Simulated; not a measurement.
# TiO: tests of the settings

This session on TiO sets out to make a cell with atoms moved and axes strained at random, then see how the plane-wave cutoff on the displaced cell moves the results.

Method: DFT PBE, scalar-relativistic, plane waves, PAW.

3 further runs of the same task are left out: 1 for a broken database entry, 1 that didn't finish, 1 set aside as unsound or not needed. Runs told in other sessions of the task aren't counted.

**What is known from experiment.**

Monoclinic TiO is a rock-salt derivative in which one sixth of the titanium sites and one sixth of the oxygen sites are vacant in an ordered pattern, so a calculation on the filled rock-salt lattice describes a different structure. The monoxide is known to vary in stoichiometry. The values below were measured on films grown by molecular-beam epitaxy on Al₂O₃ (0001).

Synchrotron X-ray reciprocal-space maps at room temperature give a = 9.22 Å, b = 4.14 Å, c = 5.99 Å and β = 107.57°, reported as agreeing well with the bulk [1], although a is roughly 1 % shorter and c roughly 2 % longer than in the established bulk cell. These axes correspond to the standard setting of C2/m.

During growth at 973 K, the spacing of successive layers along the growth direction shrinks over the first 8 nm and then stays at 2.42 Å [1]. On cooling to room temperature, the same spacing in a 44 nm film gives a mean out-of-plane linear expansion coefficient of (8.3 ± 1) × 10⁻⁶ K⁻¹ [1]; because the film is clamped to its substrate, this need not equal the bulk value.

A Bloch–Grüneisen fit to the resistivity of a 44 nm film between 18 and 140 K, with the exponent left free, yields a Debye temperature of 350 ± 5 K [1]. This is a transport quantity and need not equal the calorimetric one. The film shows weak localization below 18 K, and its resistive superconducting transition sets in at 2.8 K [1].

Sources

[1] "In-situ scattering studies of superconducting vacancy-ordered monoclinic TiO thin films" (2023, arXiv:2305.16973)

This is context; the session makes no direct comparison.

**1. The system as given**

It takes space group C2/m (No. 12, monoclinic). Conventional cell: a = 9.340 Å, b = 4.142 Å, c = 5.855 Å, α = 90.00°, β = 107.53°, γ = 90.00°. Around Ti (site symmetry 2/m) lie 4 O at 2.03 to 2.23 Å. Ti (site symmetry m) has 5 O at 1.95 to 2.17 Å in its first shell of neighbours. Around Ti (site symmetry m) lie 5 O at 2.07 to 2.11 Å. O (site symmetry m) has 5 Ti at 1.95 to 2.23 Å in its first shell of neighbours. Around O (site symmetry m) lie 5 Ti at 2.03 to 2.17 Å. Around O (site symmetry 2/m) lie 4 Ti at 2.04 to 2.07 Å.

As a file:

```xyz
10
Lattice="4.6700 -2.0710 0.0000 4.6700 2.0710 0.0000 -1.7636 0.0000 5.5831" Properties=species:S:1:pos:R:3 pbc="T T T"
Ti   -0.8818    0.0000    2.7915
Ti    2.8490    0.0000    0.9156
Ti    4.7274    0.0000    4.6675
Ti    2.0000    0.0000    3.7217
Ti    5.5764    0.0000    1.8614
O     1.1191    0.0000    1.8089
O     6.4573    0.0000    3.7742
O     0.0967    0.0000    4.5725
O     7.4797    0.0000    1.0105
O     4.6700    0.0000    0.0000
```

Source of the structure: the Crystallography Open Database. It is taken as it stands there.

**2. The base input**

input.yaml

```yaml
crystal:
  lattice:
    - [4.669998468, -2.071, 0.0]
    - [4.669998468, 2.071, 0.0]
    - [-1.763559176, 0.0, 5.583089112]
  atoms:
    - { symbol: Ti, position: [0.0, 0.0, 0.5] }
    - { symbol: Ti, position: [0.336, 0.336, 0.164] }
    - { symbol: Ti, position: [0.664, 0.664, 0.836] }
    - { symbol: Ti, position: [0.34, 0.34, 0.6666] }
    - { symbol: Ti, position: [0.66, 0.66, 0.3334] }
    - { symbol: O, position: [0.181, 0.181, 0.324] }
    - { symbol: O, position: [0.819, 0.819, 0.676] }
    - { symbol: O, position: [0.165, 0.165, 0.819] }
    - { symbol: O, position: [0.835, 0.835, 0.181] }
    - { symbol: O, position: [0.5, 0.5, 0.0] }
basis:
  ecutwfc: 420
kpoints:
  mp_grid: { grid: [10, 10, 6] }
hamiltonian:
  xc: pbe
scf:
  occupations: { method: gaussian, width: 0.1 }
output:
  forces: true
  stress: true
  eigenvalues: true
  populations: true
```

It was run beforehand and gave: -1534.7822 eV/atom at zero smearing, pressure 2.29 GPa, largest force 2.024 eV/Å, no gap on the mesh, in 7 SCF cycles and 63 s.

**3. Atoms moved at random, cell strained**

input.yaml

```yaml
crystal:
  lattice:
    - [4.7153087289, -2.067335109, 0.0336318222]
    - [4.7059001697, 2.0461192919, -0.0488759484]
    - [-1.7880058025, -0.107208036, 5.5712165804]
  atoms:
    - { symbol: Ti, position: [-0.0258081124, 0.0300532246, 0.5044710903] }
    - { symbol: Ti, position: [0.344092296, 0.2932857611, 0.1700008426] }
    - { symbol: Ti, position: [0.6302522158, 0.6809639454, 0.8285997734] }
    - { symbol: Ti, position: [0.3397915666, 0.330163541, 0.6729485357] }
    - { symbol: Ti, position: [0.6886747979, 0.6198777008, 0.3209546202] }
    - { symbol: O, position: [0.2060802588, 0.1527701429, 0.3270322179] }
    - { symbol: O, position: [0.8455295375, 0.7634733633, 0.6646769883] }
    - { symbol: O, position: [0.1836780095, 0.1718602839, 0.8174378371] }
    - { symbol: O, position: [0.8076521437, 0.8666909129, 0.1775987411] }
    - { symbol: O, position: [0.5516539167, 0.4342093263, -0.0312400114] }
basis:
  ecutwfc: 420
kpoints:
  mp_grid: { grid: [8, 8, 6] }
hamiltonian:
  xc: pbe
scf:
  occupations: { method: gaussian, width: 0.1 }
output:
  forces: true
  stress: true
  eigenvalues: true
```

Run with:

```bash
dft run input.yaml --threads 2 --pin off --max-ram 5120MiB --backend cpu --events-out ev --progress --plain --runs-dir out
```

The log of the run, shortened:

```text
Warning: RAYON_NUM_THREADS=2 ignored (pool sized by the plan → 2); use --threads N
[...]
Pseudopotentials: kind: paw
Pseudopotential: Ti, paw, valence charge 12, recommended cutoff 420 eV (normal), Ti.paw
Pseudopotential: O, paw, valence charge 6, recommended cutoff 420 eV (normal), O.paw
Functional definition: PBE
[...]
Crystal: 10 atoms, lattice volume = 107.853 Å³
Basis set: ecut = 420 eV, 2097 PW (Γ), exchange–correlation on 72×72×80 points (8 copies of the dense FFT grid, shifted against one another)
Bands: 55, of which v1, the nominal top of the filled ones, is band 45 counted from 1 (44 counted from 0)
Symmetry: 1 space group operations
Space group: P1 (ITA 1), of the structure as read, at distance tolerance 4.8e-5 Å
k-points: 196 of 384 (time reversal used)
[...]
SCF iter   1: F=—  HF=-15346.128463 eV  |F-HF|=—  |Δ(HF+E_count)|=         —  Δρ=1.25e-2  dr2=2.65e-1  ethr=1.77e-3  ⟨swp⟩=4.5  Hψ=40700  notcnv=0
[...]
SCF iter   7: F=-15346.105738 eV  HF=-15346.105738 eV  |F-HF|=7.39e-9  |Δ(HF+E_count)|=   7.72e-8  Δρ=4.46e-6  dr2=2.03e-8  ethr=1.11e-10  ⟨swp⟩=12.6  Hψ=43011  notcnv=0
[...]
SCF converged after 7 iterations
Free energy (F): -15346.105738 eV
[...]
E sigma→0 (E₀):  -15346.092591 eV
Entropy (-TS):   -0.026295 eV (-2.630 meV/atom)
Fermi energy:    14.796097 eV
[...]
--- Forces (eV/Å), atoms counted from 1 ---
  atom   1  Ti    -0.37939092    -1.97585947    -0.72083334
  atom   2  Ti     3.51653424     2.40765037    -1.26089977
  atom   3  Ti    -0.68456791    -1.55205505     0.29221502
  atom   4  Ti     2.60217576    -0.85192417    -0.75445255
  atom   5  Ti    -0.58268317     1.05964926    -0.70576660
  atom   6  O     -3.66079361     0.01468985     1.35037587
  atom   7  O      1.95971160     2.06895255    -0.61065712
  atom   8  O     -2.18064752     0.97766082     0.94694537
[...]
--- Stress (GPa, compression-positive) ---
       11.570644       0.142177      -5.137948
        0.142178      16.125828       2.257378
       -5.137947       2.257379       6.794299
  P = ⅓ Tr σ = 11.4969 GPa (114.969 kbar)
--- Band table (eV; the first three rows and the last of 196) ---
[...]
```

Wall time 1.8 min (2 threads of Intel Xeon at 2.50GHz (Skylake/Cascade Lake), shared host); peak memory 1 GiB.

The change: all atoms moved at random (spread 0.1 Å), cell strained at random (1 %), on a 8×8×6 mesh.

Result: -1534.6093 eV/atom at zero smearing, pressure 11.50 GPa, largest force 4.444 eV/Å and no gap on the mesh.

**4. Plane-wave cutoff on the displaced cell set to 200 eV**

Changes to input.yaml since step 3:

```diff
@@ -17,3 +17,3 @@
 basis:
-  ecutwfc: 420
+  ecutwfc: 200
 kpoints:
```

Run with:

```bash
dft run input.yaml --threads 2 --pin off --max-ram 5120MiB --backend cpu --events-out ev --progress --plain --runs-dir out
```

The log of the run, shortened:

```text
Warning: basis.ecutwfc = 200 eV is below the records' recommended 420 eV, and the density's cutoff is lower with it unless basis.ecutrho_ratio is high enough to keep the records' density cutoff: compare with a run at a higher cutoff
Warning: RAYON_NUM_THREADS=2 ignored (pool sized by the plan → 2); use --threads N
[...]
[... 4 set-up lines as earlier in the session ...]
[...]
Crystal: 10 atoms, lattice volume = 107.853 Å³
Basis set: ecut = 200 eV, 681 PW (Γ), exchange–correlation on 48×48×54 points (8 copies of the dense FFT grid, shifted against one another)
Bands: 55, of which v1, the nominal top of the filled ones, is band 45 counted from 1 (44 counted from 0)
[... 2 set-up lines as earlier in the session ...]
k-points: 196 of 384 (time reversal used)
[...]
SCF iter   9: F=-15289.775536 eV  HF=-15289.775536 eV  |F-HF|=2.43e-8  |Δ(HF+E_count)|=   5.03e-8  Δρ=4.63e-6  dr2=2.82e-8  ethr=1.11e-10  ⟨swp⟩=12.5  Hψ=45584  notcnv=0
[...]
SCF converged after 9 iterations
Free energy (F): -15289.775536 eV
[...]
E sigma→0 (E₀):  -15289.762831 eV
Entropy (-TS):   -0.025411 eV (-2.541 meV/atom)
Fermi energy:    14.907681 eV
[...]
--- Forces (eV/Å), atoms counted from 1 ---
  atom   1  Ti    -0.29902434    -3.11364987    -1.31513439
  atom   2  Ti     5.27291364     4.72812412    -2.76165298
  atom   3  Ti    -0.45459962    -2.59718900     1.22138450
  atom   4  Ti     2.62921616    -1.60130346    -2.06082240
  atom   5  Ti    -0.03337353     1.82526201    -0.69519283
  atom   6  O     -5.49885073    -0.27337031     2.44957163
  atom   7  O      2.69011178     3.19175352    -1.42593624
  atom   8  O     -3.22627848     2.04664302     1.46236075
[...]
--- Stress (GPa, compression-positive) ---
       19.913552      -0.876485     -11.132406
       -0.876485      23.466531       2.126437
      -11.132406       2.126437       7.382604
  P = ⅓ Tr σ = 16.9209 GPa (169.209 kbar)
--- Band table (eV; the first three rows and the last of 196) ---
[...]
```

It took 56 s on 2 threads of Intel Xeon at 2.50GHz (Skylake/Cascade Lake), shared host; peak memory 0.59 GiB.

This run gives -1528.9763 eV/atom at zero smearing, pressure 16.92 GPa, largest force 7.602 eV/Å and no gap on the mesh. The log warns that the cutoff lies under the recommended one.

**5. Plane-wave cutoff on the displaced cell set to 250 eV**

Changes to input.yaml since step 4:

```diff
@@ -17,3 +17,3 @@
 basis:
-  ecutwfc: 200
+  ecutwfc: 250
 kpoints:
```

Run with:

```bash
dft run input.yaml --threads 2 --pin off --max-ram 5120MiB --backend cpu --events-out ev --progress --plain --runs-dir out
```

The log of the run, shortened:

```text
Warning: basis.ecutwfc = 250 eV is below the records' recommended 420 eV, and the density's cutoff is lower with it unless basis.ecutrho_ratio is high enough to keep the records' density cutoff: compare with a run at a higher cutoff
Warning: RAYON_NUM_THREADS=2 ignored (pool sized by the plan → 2); use --threads N
[...]
[... 4 set-up lines as earlier in the session ...]
[...]
Crystal: 10 atoms, lattice volume = 107.853 Å³
Basis set: ecut = 250 eV, 977 PW (Γ), exchange–correlation on 54×54×64 points (8 copies of the dense FFT grid, shifted against one another)
Bands: 55, of which v1, the nominal top of the filled ones, is band 45 counted from 1 (44 counted from 0)
[... 2 set-up lines as earlier in the session ...]
k-points: 196 of 384 (time reversal used)
[...]
SCF iter   8: F=-15332.152785 eV  HF=-15332.152785 eV  |F-HF|=1.49e-9  |Δ(HF+E_count)|=   1.11e-8  Δρ=3.57e-6  dr2=8.65e-9  ethr=1.11e-10  ⟨swp⟩=12.2  Hψ=44337  notcnv=0
[...]
SCF converged after 8 iterations
Free energy (F): -15332.152785 eV
[...]
E sigma→0 (E₀):  -15332.139618 eV
Entropy (-TS):   -0.026335 eV (-2.634 meV/atom)
Fermi energy:    14.757152 eV
[...]
--- Forces (eV/Å), atoms counted from 1 ---
  atom   1  Ti    -0.28662767    -1.91255516    -0.66726353
  atom   2  Ti     3.30334752     2.08719216    -1.24961175
  atom   3  Ti    -0.76455363    -1.21155964     0.11318928
  atom   4  Ti     2.40383326    -0.49321055    -0.50455208
  atom   5  Ti    -0.34293980     0.96745096    -0.62305489
  atom   6  O     -3.57168125     0.14500027     1.49629099
  atom   7  O      1.45757552     1.74798831    -0.65832007
  atom   8  O     -1.98666342     0.56066012     0.83791325
[...]
--- Stress (GPa, compression-positive) ---
        6.488252       0.530960      -5.791468
        0.530961      10.518947       2.671304
       -5.791466       2.671304      -0.212520
  P = ⅓ Tr σ = 5.5982 GPa (55.982 kbar)
--- Band table (eV; the first three rows and the last of 196) ---
[...]
```

It took 65 s on 2 threads of Intel Xeon at 2.50GHz (Skylake/Cascade Lake), shared host; peak memory 0.68 GiB.

Read-out: -1533.2140 eV/atom at zero smearing, pressure 5.60 GPa, largest force 4.102 eV/Å and no gap on the mesh. The log warns that the cutoff lies under the recommended one.

**6. Plane-wave cutoff on the displaced cell set to 300 eV**

Changes to input.yaml since step 5:

```diff
@@ -17,3 +17,3 @@
 basis:
-  ecutwfc: 250
+  ecutwfc: 300
 kpoints:
```

Run with:

```bash
dft run input.yaml --threads 2 --pin off --max-ram 5120MiB --backend cpu --events-out ev --progress --plain --runs-dir out
```

The log of the run, shortened:

```text
Warning: basis.ecutwfc = 300 eV is below the records' recommended 420 eV, and the density's cutoff is lower with it unless basis.ecutrho_ratio is high enough to keep the records' density cutoff: compare with a run at a higher cutoff
Warning: RAYON_NUM_THREADS=2 ignored (pool sized by the plan → 2); use --threads N
[...]
[... 4 set-up lines as earlier in the session ...]
[...]
Crystal: 10 atoms, lattice volume = 107.853 Å³
Basis set: ecut = 300 eV, 1273 PW (Γ), exchange–correlation on 60×60×72 points (8 copies of the dense FFT grid, shifted against one another)
Bands: 55, of which v1, the nominal top of the filled ones, is band 45 counted from 1 (44 counted from 0)
[... 2 set-up lines as earlier in the session ...]
k-points: 196 of 384 (time reversal used)
[...]
SCF iter   7: F=-15343.144512 eV  HF=-15343.144512 eV  |F-HF|=1.94e-8  |Δ(HF+E_count)|=   1.83e-7  Δρ=6.49e-6  dr2=4.59e-8  ethr=1.11e-10  ⟨swp⟩=11.0  Hψ=47746  notcnv=0
[...]
SCF converged after 7 iterations
Free energy (F): -15343.144512 eV
[...]
E sigma→0 (E₀):  -15343.131307 eV
Entropy (-TS):   -0.026409 eV (-2.641 meV/atom)
Fermi energy:    14.776091 eV
[...]
--- Forces (eV/Å), atoms counted from 1 ---
  atom   1  Ti    -0.38020905    -1.89258168    -0.70846114
  atom   2  Ti     3.35202932     2.21195785    -1.16631284
  atom   3  Ti    -0.66003189    -1.46401784     0.24489076
  atom   4  Ti     2.56091350    -0.78492690    -0.59353868
  atom   5  Ti    -0.62611597     0.99167554    -0.68005670
  atom   6  O     -3.47345648     0.02989222     1.26965615
  atom   7  O      1.87451374     1.95243120    -0.53592526
  atom   8  O     -2.07126667     0.88080010     0.85605471
[...]
--- Stress (GPa, compression-positive) ---
       10.982459       0.202329      -4.679588
        0.202329      15.272010       2.224977
       -4.679587       2.224978       6.924959
  P = ⅓ Tr σ = 11.0598 GPa (110.598 kbar)
--- Band table (eV; the first three rows and the last of 196) ---
[...]
```

Run time: 74 s. Hardware: 2 threads of Intel Xeon at 2.50GHz (Skylake/Cascade Lake), shared host; peak memory 0.76 GiB.

Read-out: -1534.3131 eV/atom at zero smearing, pressure 11.06 GPa, largest force 4.182 eV/Å and no gap on the mesh. The log warns that the cutoff lies under the recommended one.

**7. Plane-wave cutoff on the displaced cell: 350 eV**

Changes to input.yaml since step 6:

```diff
@@ -17,3 +17,3 @@
 basis:
-  ecutwfc: 300
+  ecutwfc: 350
 kpoints:
```

Run with:

```bash
dft run input.yaml --threads 2 --pin off --max-ram 5120MiB --backend cpu --events-out ev --progress --plain --runs-dir out
```

The log of the run, shortened:

```text
Warning: basis.ecutwfc = 350 eV is below the records' recommended 420 eV, and the density's cutoff is lower with it unless basis.ecutrho_ratio is high enough to keep the records' density cutoff: compare with a run at a higher cutoff
Warning: RAYON_NUM_THREADS=2 ignored (pool sized by the plan → 2); use --threads N
[...]
[... 4 set-up lines as earlier in the session ...]
[...]
Crystal: 10 atoms, lattice volume = 107.853 Å³
Basis set: ecut = 350 eV, 1599 PW (Γ), exchange–correlation on 64×64×72 points (8 copies of the dense FFT grid, shifted against one another)
Bands: 55, of which v1, the nominal top of the filled ones, is band 45 counted from 1 (44 counted from 0)
[... 2 set-up lines as earlier in the session ...]
k-points: 196 of 384 (time reversal used)
[...]
SCF iter   7: F=-15345.629730 eV  HF=-15345.629730 eV  |F-HF|=9.05e-9  |Δ(HF+E_count)|=   9.35e-8  Δρ=4.35e-6  dr2=1.99e-8  ethr=1.11e-10  ⟨swp⟩=12.6  Hψ=43162  notcnv=0
[...]
SCF converged after 7 iterations
Free energy (F): -15345.629730 eV
[...]
E sigma→0 (E₀):  -15345.616564 eV
Entropy (-TS):   -0.026331 eV (-2.633 meV/atom)
Fermi energy:    14.791467 eV
[...]
--- Forces (eV/Å), atoms counted from 1 ---
  atom   1  Ti    -0.38743406    -1.97691930    -0.71813321
  atom   2  Ti     3.50217654     2.39224789    -1.24818199
  atom   3  Ti    -0.68104369    -1.55157705     0.29214919
  atom   4  Ti     2.59843629    -0.85036872    -0.75106011
  atom   5  Ti    -0.58794832     1.05967749    -0.70364474
  atom   6  O     -3.64338290     0.01028333     1.32867463
  atom   7  O      1.96342457     2.05754823    -0.60740531
  atom   8  O     -2.17471274     0.98202611     0.94445693
[...]
--- Stress (GPa, compression-positive) ---
       11.529233       0.131313      -5.080387
        0.131314      16.130530       2.264633
       -5.080386       2.264634       6.867956
  P = ⅓ Tr σ = 11.5092 GPa (115.092 kbar)
--- Band table (eV; the first three rows and the last of 196) ---
[...]
```

Run time: 82 s. Hardware: 2 threads of Intel Xeon at 2.50GHz (Skylake/Cascade Lake), shared host; peak memory 0.86 GiB.

This run gives -1534.5617 eV/atom at zero smearing, pressure 11.51 GPa, largest force 4.421 eV/Å and no gap on the mesh. The log warns that the cutoff lies under the recommended one.

**8. Plane-wave cutoff on the displaced cell: 600 eV**

Changes to input.yaml since step 7:

```diff
@@ -17,3 +17,3 @@
 basis:
-  ecutwfc: 350
+  ecutwfc: 600
 kpoints:
```

Run with:

```bash
dft run input.yaml --threads 2 --pin off --max-ram 5120MiB --backend cpu --events-out ev --progress --plain --runs-dir out
```

The log of the run, shortened:

```text
Warning: RAYON_NUM_THREADS=2 ignored (pool sized by the plan → 2); use --threads N
[...]
[... 4 set-up lines as earlier in the session ...]
[...]
Crystal: 10 atoms, lattice volume = 107.853 Å³
Basis set: ecut = 600 eV, 3611 PW (Γ), exchange–correlation on 90×90×96 points (8 copies of the dense FFT grid, shifted against one another)
Bands: 55, of which v1, the nominal top of the filled ones, is band 45 counted from 1 (44 counted from 0)
[... 2 set-up lines as earlier in the session ...]
k-points: 196 of 384 (time reversal used)
[...]
SCF converged after 7 iterations
Free energy (F): -15346.144538 eV
[...]
E sigma→0 (E₀):  -15346.131390 eV
Entropy (-TS):   -0.026296 eV (-2.630 meV/atom)
Fermi energy:    14.795808 eV
[...]
--- Forces (eV/Å), atoms counted from 1 ---
  atom   1  Ti    -0.37992511    -1.97617829    -0.72106362
  atom   2  Ti     3.51660751     2.40785730    -1.26100831
  atom   3  Ti    -0.68401496    -1.55211231     0.29253019
  atom   4  Ti     2.60174293    -0.85212069    -0.75374573
  atom   5  Ti    -0.58315978     1.05956973    -0.70575415
  atom   6  O     -3.66042094     0.01464972     1.35028008
  atom   7  O      1.96033948     2.06899544    -0.61087662
  atom   8  O     -2.17997302     0.97778571     0.94627838
[...]
--- Stress (GPa, compression-positive) ---
       11.559652       0.142301      -5.132152
        0.142302      16.119113       2.255170
       -5.132151       2.255171       6.794183
  P = ⅓ Tr σ = 11.4910 GPa (114.910 kbar)
--- Band table (eV; the first three rows and the last of 196) ---
[...]
```

It took 2.5 min on 2 threads of Intel Xeon at 2.50GHz (Skylake/Cascade Lake), shared host; peak memory 1.5 GiB.

Read-out: -1534.6131 eV/atom at zero smearing, pressure 11.49 GPa, largest force 4.445 eV/Å and no gap on the mesh.

**9. The sweep of the plane-wave cutoff on the displaced cell side by side**

Energies are per atom, extrapolated to zero smearing, and count from the run at 600 eV. Pressure is positive in compression and holds a correction for the finite cutoff (Pulay stress).

| cutoff (eV) | ΔE (meV/atom) | pressure (GPa) | largest change of a force component (eV/Å) | plane waves at Γ | SCF cycles | CPU time |
| --- | --- | --- | --- | --- | --- | --- |
| 200 | 5637 | 16.92 | 2.320 | 681 | 9 | 1.8 min |
| 250 | 1399 | 5.60 | 0.529 | 977 | 8 | 2 min |
| 300 | 300 | 11.06 | 0.211 | 1273 | 7 | 2.3 min |
| 350 | 51.5 | 11.51 | 0.022 | 1599 | 7 | 2.6 min |
| 420 | 3.88 | 11.50 | 0.001 | 2097 | 7 | 3.5 min |
| 600 | 0.00 | 11.49 | 0.000 | 3611 | 7 | 5 min |

CPU times come from a shared host, so they are rough.

**10. Results**

| quantity | value |
| --- | --- |
| displaced cell | pressure 11.5 GPa, no gap on the mesh |
| plane-wave cutoff on the displaced cell: within 10 and 1 meV/atom of 600 eV from | 420 eV; none of the others |

In words: The energy still moves by 3.88 meV/atom between the last two values of the plane-wave cutoff on the displaced cell, so 1 meV/atom is not shown to be reached. Total energies converge more slowly with the cutoff than differences between like structures do. The pressure is off by up to 5.9 GPa. Forces stay within 0.01 eV/Å of the reference from 420 eV on. The listed cell is far from this method's equilibrium (2.3 GPa, forces up to 2.02 eV/Å), so its values are not those of the relaxed crystal. In some runs cutoff or mesh lie under the advised values, so their numbers carry a basis error. Spin polarisation is off in the runs that give these values; a magnetic solution could lie lower.
